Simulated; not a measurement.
# CH₆OSi₂: one molecule under many settings

Aim: run CH₆OSi₂ under a spread of inputs, and see what each costs and gives.

Method: the settings change from run to run; program: unnamed code, Gaussian basis.

### Step 1. The molecule

The geometry comes from an earlier relaxation with PBE0-D4 in a triple-zeta def2 set; it is a stationary point, not always the lowest conformer.

10 atoms, charge 0, spin multiplicity 1.

Atoms are counted from 1 here; the program's logs count them from 0.

Bond lengths: O1–C2 1.204 Å, C2–Si3 1.928 Å, C2–H5 1.117 Å, Si3–Si4 2.343 Å, Si3–H6 1.489 Å, Si3–H7 1.484 Å, Si4–H8 1.487 Å, Si4–H9 1.486 Å, Si4–H10 1.487 Å. Angles: O1–C2–Si3 122.8°, O1–C2–H5 119.5°, Si3–C2–H5 117.7°, C2–Si3–Si4 107.8°, C2–Si3–H6 108.2°, C2–Si3–H7 108.8°, Si4–Si3–H6 109.6°, Si4–Si3–H7 111.7°, H6–Si3–H7 110.6°, Si3–Si4–H8 110.2°, Si3–Si4–H9 109.8°, Si3–Si4–H10 109.4°, H8–Si4–H9 109.4°, H8–Si4–H10 109.0°, H9–Si4–H10 109.1°.

### Step 2. rPW86-PBE/6-31G

Options: charge +1, multiplicity 2, D4 dispersion.

Input file in.yaml:

```yaml
crystal:
  periodic: [false, false, false]
  atoms:
    - {symbol: O, position_ang: [-1.216151, -0.266843, -2.411504]}
    - {symbol: C, position_ang: [-1.210417, 0.370313, -1.390391]}
    - {symbol: Si, position_ang: [0.402789, 0.744252, -0.402569]}
    - {symbol: Si, position_ang: [0.586544, -0.851884, 1.302404]}
    - {symbol: H, position_ang: [-2.175884, 0.742596, -0.968812]}
    - {symbol: H, position_ang: [0.277725, 2.101988, 0.196888]}
    - {symbol: H, position_ang: [1.557576, 0.689596, -1.333472]}
    - {symbol: H, position_ang: [1.776776, -0.566358, 2.146422]}
    - {symbol: H, position_ang: [0.715981, -2.208134, 0.709697]}
    - {symbol: H, position_ang: [-0.631839, -0.806725, 2.154337]}
basis:
  gaussian: {orbitals: 6-31G}
total_charge: 1
magnetization: {spin_polarized: true, initial_magnetization: 1}
hamiltonian: {xc: {name: rPW86-PBE}, dispersion: d4}
output: {forces: true}
```

Run with:

```bash
> dft run in.yaml --threads 2 --pin off --events-out ev --progress --plain --max-ram 4352MiB
```

The log of the run (excerpt; [...] marks lines left out):

```text
Functional definition: rPW86-PBE
  name "rPW86-PBE"
  cite "Murray, Lee & Langreth, J. Chem. Theory Comput. 5, 2754 (2009) doi:10.1021/ct900365q"
  cite "Perdew, Burke & Ernzerhof, Phys. Rev. Lett. 77, 3865 (1996) doi:10.1103/PhysRevLett.77.3865"
  parent pbe
[...]
674 factors; integrals over basis functions are off by at most 2.3e-4 eV
[...]
mean field -18946.26552710 eV, -696.2624158809 hartree, gradient 7.9e-5 eV, S^2 0.752374; 3 other end points of the search recorded, 0 dependent functions left out
[...]
reference -18946.26562848 eV, -696.2624196065 hartree; 24, 23 occupied and 32, 33 virtual orbitals, 674 factors
Total energy: -18946.46191509 eV, -696.2696330062 hartree
Atom 0 at    -1.216151    -0.266843    -2.411504 Å, force     0.122211    -0.981571    -1.742300 eV/Å
Atom 1 at    -1.210417     0.370313    -1.390391 Å, force    -1.287211     0.451578     0.995523 eV/Å
Atom 2 at     0.402789     0.744252    -0.402569 Å, force     1.638990     0.853410     0.653752 eV/Å
Atom 3 at     0.586544    -0.851884     1.302404 Å, force    -0.422505    -1.144538     0.697845 eV/Å
Atom 4 at    -2.175884     0.742596    -0.968812 Å, force     0.076814     0.182650     0.144508 eV/Å
Atom 5 at     0.277725     2.101988     0.196888 Å, force    -0.306912     0.292876    -0.088551 eV/Å
Atom 6 at     1.557576     0.689596    -1.333472 Å, force     0.055598    -0.053319    -0.381704 eV/Å
Atom 7 at     1.776776    -0.566358     2.146422 Å, force     0.425822     0.462418    -0.047578 eV/Å
Atom 8 at     0.715981    -2.208134     0.709697 Å, force     0.010935    -0.203034    -0.291521 eV/Å
Atom 9 at    -0.631839    -0.806725     2.154337 Å, force    -0.313741     0.139530     0.060027 eV/Å
Dipole moment:    -0.329149     0.331326    -0.006978 e Å
```

Run time: 4.8 s. Hardware: 2 threads of Arm Neoverse V2, shared host.

Largest force 2.004 eV/Å, ⟨S²⟩ 0.752.

### Step 3. wB97M-V/def2-TZVPP

This run has atoms shaken by 0.08 Å.

Input file in.yaml:

```yaml
crystal:
  periodic: [false, false, false]
  atoms:
    - {symbol: O, position_ang: [-1.194116, -0.226065, -2.419910]}
    - {symbol: C, position_ang: [-1.111154, 0.311726, -1.555292]}
    - {symbol: Si, position_ang: [0.441961, 0.824916, -0.333347]}
    - {symbol: Si, position_ang: [0.630388, -0.840887, 1.379765]}
    - {symbol: H, position_ang: [-2.203740, 0.831102, -1.052474]}
    - {symbol: H, position_ang: [0.312599, 2.136914, 0.069068]}
    - {symbol: H, position_ang: [1.501500, 0.754753, -1.217378]}
    - {symbol: H, position_ang: [1.846891, -0.484461, 2.120103]}
    - {symbol: H, position_ang: [0.663151, -2.237944, 0.625940]}
    - {symbol: H, position_ang: [-0.521486, -0.624651, 2.156263]}
basis:
  gaussian: {orbitals: def2-TZVPP}
hamiltonian: {xc: {name: wB97M-V}}
output: {forces: true}
```

The command is unchanged.

The log of the run (excerpt; [...] marks lines left out):

```text
Functional definition: wB97M-V
  name "wB97M-V"
  cite "Mardirossian & Head-Gordon, J. Chem. Phys. 144, 214110 (2016) doi:10.1063/1.4952647"
  cite "Becke, J. Chem. Phys. 107, 8554 (1997) doi:10.1063/1.475007"
  cite "Vydrov & Van Voorhis, J. Chem. Phys. 133, 244103 (2010) doi:10.1063/1.3521275"
  # Of w^i u^j: cxij and so on, Table III.
[...]
  gx(w, u) = 1 - cx + cx01*u + cx10*w
  gss(w, u) = css00 + css04*u^4 + css10*w + css20*w^2 + css43*w^4*u^3
  gos(w, u) = cos00 + cos10*w + (cos20 + cos21*u)*w^2 + (cos60 + cos61*u)*w^6
[...]
      + integral(e_c_pw_mod_opposite_spin*gos(b97_w_opposite, b97_u_opposite)) + vv10(b, c)
1267 factors; their error is unknown
296 factors; integrals over basis functions are off by at most 1.4e-5 eV
[...]
Atom 0 at    -1.194116    -0.226065    -2.419910 Å, force    -1.224881   -14.046394   -22.262700 eV/Å
Atom 1 at    -1.111154     0.311726    -1.555292 Å, force    -0.100916    15.170110    23.623227 eV/Å
Atom 2 at     0.441961     0.824916    -0.333347 Å, force    -1.513619    -3.013615    -0.219864 eV/Å
Atom 3 at     0.630388    -0.840887     1.379765 Å, force     0.887830    -0.387163    -2.396690 eV/Å
Atom 4 at    -2.203740     0.831102    -1.052474 Å, force     1.485436    -0.599789    -0.472130 eV/Å
Atom 5 at     0.312599     2.136914     0.069068 Å, force    -0.488096     2.070722     0.798561 eV/Å
Atom 6 at     1.501500     0.754753    -1.217378 Å, force     1.974452    -0.116476    -1.244503 eV/Å
Atom 7 at     1.846891    -0.484461     2.120103 Å, force     0.128177    -0.311047     0.178163 eV/Å
Atom 8 at     0.663151    -2.237944     0.625940 Å, force     0.019460     1.383352     0.995039 eV/Å
Atom 9 at    -0.521486    -0.624651     2.156263 Å, force    -1.167843    -0.149700     1.000897 eV/Å
Dipole moment:     0.214900     0.031906     0.377193 e Å
```

Run time: 14 s. Hardware: 2 threads of Arm Neoverse V2, shared host; peak memory 0.74 GiB.

Largest force 28.075 eV/Å, dipole 2.09 D.

### Step 4. BHLYP/def2-mTZVPP

This run has multiplicity 3, coordinates scaled by 1.25, D3(BJ) dispersion.

Input file in.yaml:

```yaml
crystal:
  periodic: [false, false, false]
  atoms:
    - {symbol: O, position_ang: [-1.520189, -0.333553, -3.014380]}
    - {symbol: C, position_ang: [-1.513021, 0.462891, -1.737988]}
    - {symbol: Si, position_ang: [0.503486, 0.930314, -0.503211]}
    - {symbol: Si, position_ang: [0.733181, -1.064855, 1.628005]}
    - {symbol: H, position_ang: [-2.719855, 0.928245, -1.211014]}
    - {symbol: H, position_ang: [0.347156, 2.627485, 0.246110]}
    - {symbol: H, position_ang: [1.946970, 0.861996, -1.666840]}
    - {symbol: H, position_ang: [2.220970, -0.707948, 2.683027]}
    - {symbol: H, position_ang: [0.894976, -2.760167, 0.887121]}
    - {symbol: H, position_ang: [-0.789798, -1.008407, 2.692921]}
basis:
  gaussian: {orbitals: def2-mTZVPP}
magnetization: {spin_polarized: true, initial_magnetization: 2}
hamiltonian: {xc: {name: BHLYP}, dispersion: d3bj}
```

The command is unchanged.

The log of the run:

```text
Functional definition: BHLYP
  name "BHLYP"
  cite "Becke, J. Chem. Phys. 98, 1372 (1993) doi:10.1063/1.464304"
  cite "Becke, Phys. Rev. A 38, 3098 (1988) doi:10.1103/PhysRevA.38.3098"
  cite "Lee, Yang & Parr, Phys. Rev. B 37, 785 (1988) doi:10.1103/PhysRevB.37.785"
  parameter a = 0.5
  exchange = (1 - a)*b88_x + a*exact_x
  correlation = lyp_c
1290 factors; their error is unknown
mean field evaluation 1: about -18913.2591 eV, gradient 4.0e1 eV
mean field evaluation 2: about -18698.0332 eV, gradient 1.5e2 eV
mean field evaluation 4: about -18923.0956 eV, gradient 1.1e1 eV
mean field evaluation 8: about -18924.4055 eV, gradient 8.0e-1 eV
mean field evaluation 16: about -18924.7048 eV, gradient 6.0e-2 eV
mean field evaluation 32: about -18924.7057 eV, gradient 4.6e-5 eV
mean field -18924.70565090 eV, -695.4701050443 hartree, gradient 2.5e-5 eV, S^2 2.015875; 4 other end points of the search recorded, 0 dependent functions left out
reference -18924.70587145 eV, -695.4701131493 hartree; 25, 23 occupied and 102, 104 virtual orbitals, 1290 factors
Total energy: -18925.07103033 eV, -695.4835324906 hartree
```

Wall time 11 s (2 threads of Arm Neoverse V2, shared host); peak memory 0.57 GiB.

⟨S²⟩ 2.016.

### Step 5. r2SCAN0/6-31++G**

This run has D4 dispersion.

Input file in.yaml:

```yaml
crystal:
  periodic: [false, false, false]
  atoms:
    - {symbol: O, position_ang: [-1.216151, -0.266843, -2.411504]}
    - {symbol: C, position_ang: [-1.210417, 0.370313, -1.390391]}
    - {symbol: Si, position_ang: [0.402789, 0.744252, -0.402569]}
    - {symbol: Si, position_ang: [0.586544, -0.851884, 1.302404]}
    - {symbol: H, position_ang: [-2.175884, 0.742596, -0.968812]}
    - {symbol: H, position_ang: [0.277725, 2.101988, 0.196888]}
    - {symbol: H, position_ang: [1.557576, 0.689596, -1.333472]}
    - {symbol: H, position_ang: [1.776776, -0.566358, 2.146422]}
    - {symbol: H, position_ang: [0.715981, -2.208134, 0.709697]}
    - {symbol: H, position_ang: [-0.631839, -0.806725, 2.154337]}
basis:
  gaussian: {orbitals: "6-31++G**"}
hamiltonian: {xc: {name: r2SCAN0}, dispersion: d4}
output: {forces: true}
```

The command is unchanged.

The log of the run (excerpt; [...] marks lines left out):

```text
Functional definition: r2SCAN0
  name "r2SCAN0"
  cite "Bursch, Neugebauer, Ehlert & Grimme, J. Chem. Phys. 156, 134105 (2022) doi:10.1063/5.0086040"
  cite "Furness, Kaplan, Ning, Perdew & Sun, J. Phys. Chem. Lett. 11, 8208 (2020) doi:10.1021/acs.jpclett.0c02405"
  cite "Furness, Kaplan, Ning, Perdew & Sun, J. Phys. Chem. Lett. 11, 9248 (2020) doi:10.1021/acs.jpclett.0c03077"
  parent r2scan
[...]
1057 factors; integrals over basis functions are off by at most 1.3e-3 eV
[...]
mean field -18931.46877740 eV, -695.7186453591 hartree, gradient 1.6e-5 eV, S^2 0.000000; 0 other end points of the search recorded, 0 dependent functions left out
[...]
reference -18931.46880574 eV, -695.7186464007 hartree; 24, 24 occupied and 96, 96 virtual orbitals, 1057 factors
Total energy: -18931.52802255 eV, -695.7208225780 hartree
Atom 0 at    -1.216151    -0.266843    -2.411504 Å, force    -0.034450    -0.201177    -0.320179 eV/Å
Atom 1 at    -1.210417     0.370313    -1.390391 Å, force    -0.043725     0.258052     0.369632 eV/Å
Atom 2 at     0.402789     0.744252    -0.402569 Å, force     0.088773     0.050409     0.030846 eV/Å
Atom 3 at     0.586544    -0.851884     1.302404 Å, force     0.007929    -0.046814     0.034014 eV/Å
Atom 4 at    -2.175884     0.742596    -0.968812 Å, force     0.073125    -0.047208    -0.061806 eV/Å
Atom 5 at     0.277725     2.101988     0.196888 Å, force    -0.001592    -0.081235    -0.048391 eV/Å
Atom 6 at     1.557576     0.689596    -1.333472 Å, force    -0.081694     0.006478     0.053649 eV/Å
Atom 7 at     1.776776    -0.566358     2.146422 Å, force    -0.074203    -0.017077    -0.051311 eV/Å
Atom 8 at     0.715981    -2.208134     0.709697 Å, force    -0.008759     0.083623     0.044209 eV/Å
Atom 9 at    -0.631839    -0.806725     2.154337 Å, force     0.074596    -0.005051    -0.050664 eV/Å
Dipole moment:     0.080913     0.218846     0.453071 e Å
```

Wall time 4.5 s (2 threads of Arm Neoverse V2, shared host).

Largest force 0.453 eV/Å, dipole 2.45 D.

### Step 6. wB97M-V/6-31G*

This run has atoms shaken by 0.08 Å, the search for lower states set to light.

Input file in.yaml:

```yaml
crystal:
  periodic: [false, false, false]
  atoms:
    - {symbol: O, position_ang: [-1.274832, -0.352295, -2.389643]}
    - {symbol: C, position_ang: [-1.192554, 0.320660, -1.318285]}
    - {symbol: Si, position_ang: [0.402439, 0.613348, -0.388247]}
    - {symbol: Si, position_ang: [0.533861, -0.757992, 1.306395]}
    - {symbol: H, position_ang: [-2.184354, 0.749266, -0.923391]}
    - {symbol: H, position_ang: [0.185910, 2.003820, 0.182179]}
    - {symbol: H, position_ang: [1.567066, 0.624183, -1.408565]}
    - {symbol: H, position_ang: [1.806728, -0.541759, 2.341845]}
    - {symbol: H, position_ang: [0.667348, -2.221025, 0.800221]}
    - {symbol: H, position_ang: [-0.780609, -0.821705, 2.258172]}
basis:
  gaussian: {orbitals: "6-31G*"}
hamiltonian: {xc: {name: wB97M-V}}
scf: {lower_state_search: light}
```

Launched as before.

The log of the run (excerpt; [...] marks lines left out):

```text
Functional definition: wB97M-V
  name "wB97M-V"
  cite "Mardirossian & Head-Gordon, J. Chem. Phys. 144, 214110 (2016) doi:10.1063/1.4952647"
  cite "Becke, J. Chem. Phys. 107, 8554 (1997) doi:10.1063/1.475007"
  cite "Vydrov & Van Voorhis, J. Chem. Phys. 133, 244103 (2010) doi:10.1063/1.3521275"
  # Of w^i u^j: cxij and so on, Table III.
[...]
  gx(w, u) = 1 - cx + cx01*u + cx10*w
  gss(w, u) = css00 + css04*u^4 + css10*w + css20*w^2 + css43*w^4*u^3
  gos(w, u) = cos00 + cos10*w + (cos20 + cos21*u)*w^2 + (cos60 + cos61*u)*w^6
[...]
      + integral(e_c_pw_mod_opposite_spin*gos(b97_w_opposite, b97_u_opposite)) + vv10(b, c)
791 factors; integrals over basis functions are off by at most 8.6e-4 eV
248 factors; integrals over basis functions are off by at most 4.3e-6 eV
[...]
mean field -18931.43087482 eV, -695.7172524648 hartree, gradient 5.4e-5 eV, S^2 0.000000; 0 other end points of the search recorded, 0 dependent functions left out
reference -18931.43091898 eV, -695.7172540879 hartree; 24, 24 occupied and 56, 56 virtual orbitals, 791 factors
Total energy: -18931.43091898 eV, -695.7172540879 hartree
```

Run time: 7 s. Hardware: 2 threads of Arm Neoverse V2, shared host.

[end of part 1 of 2]
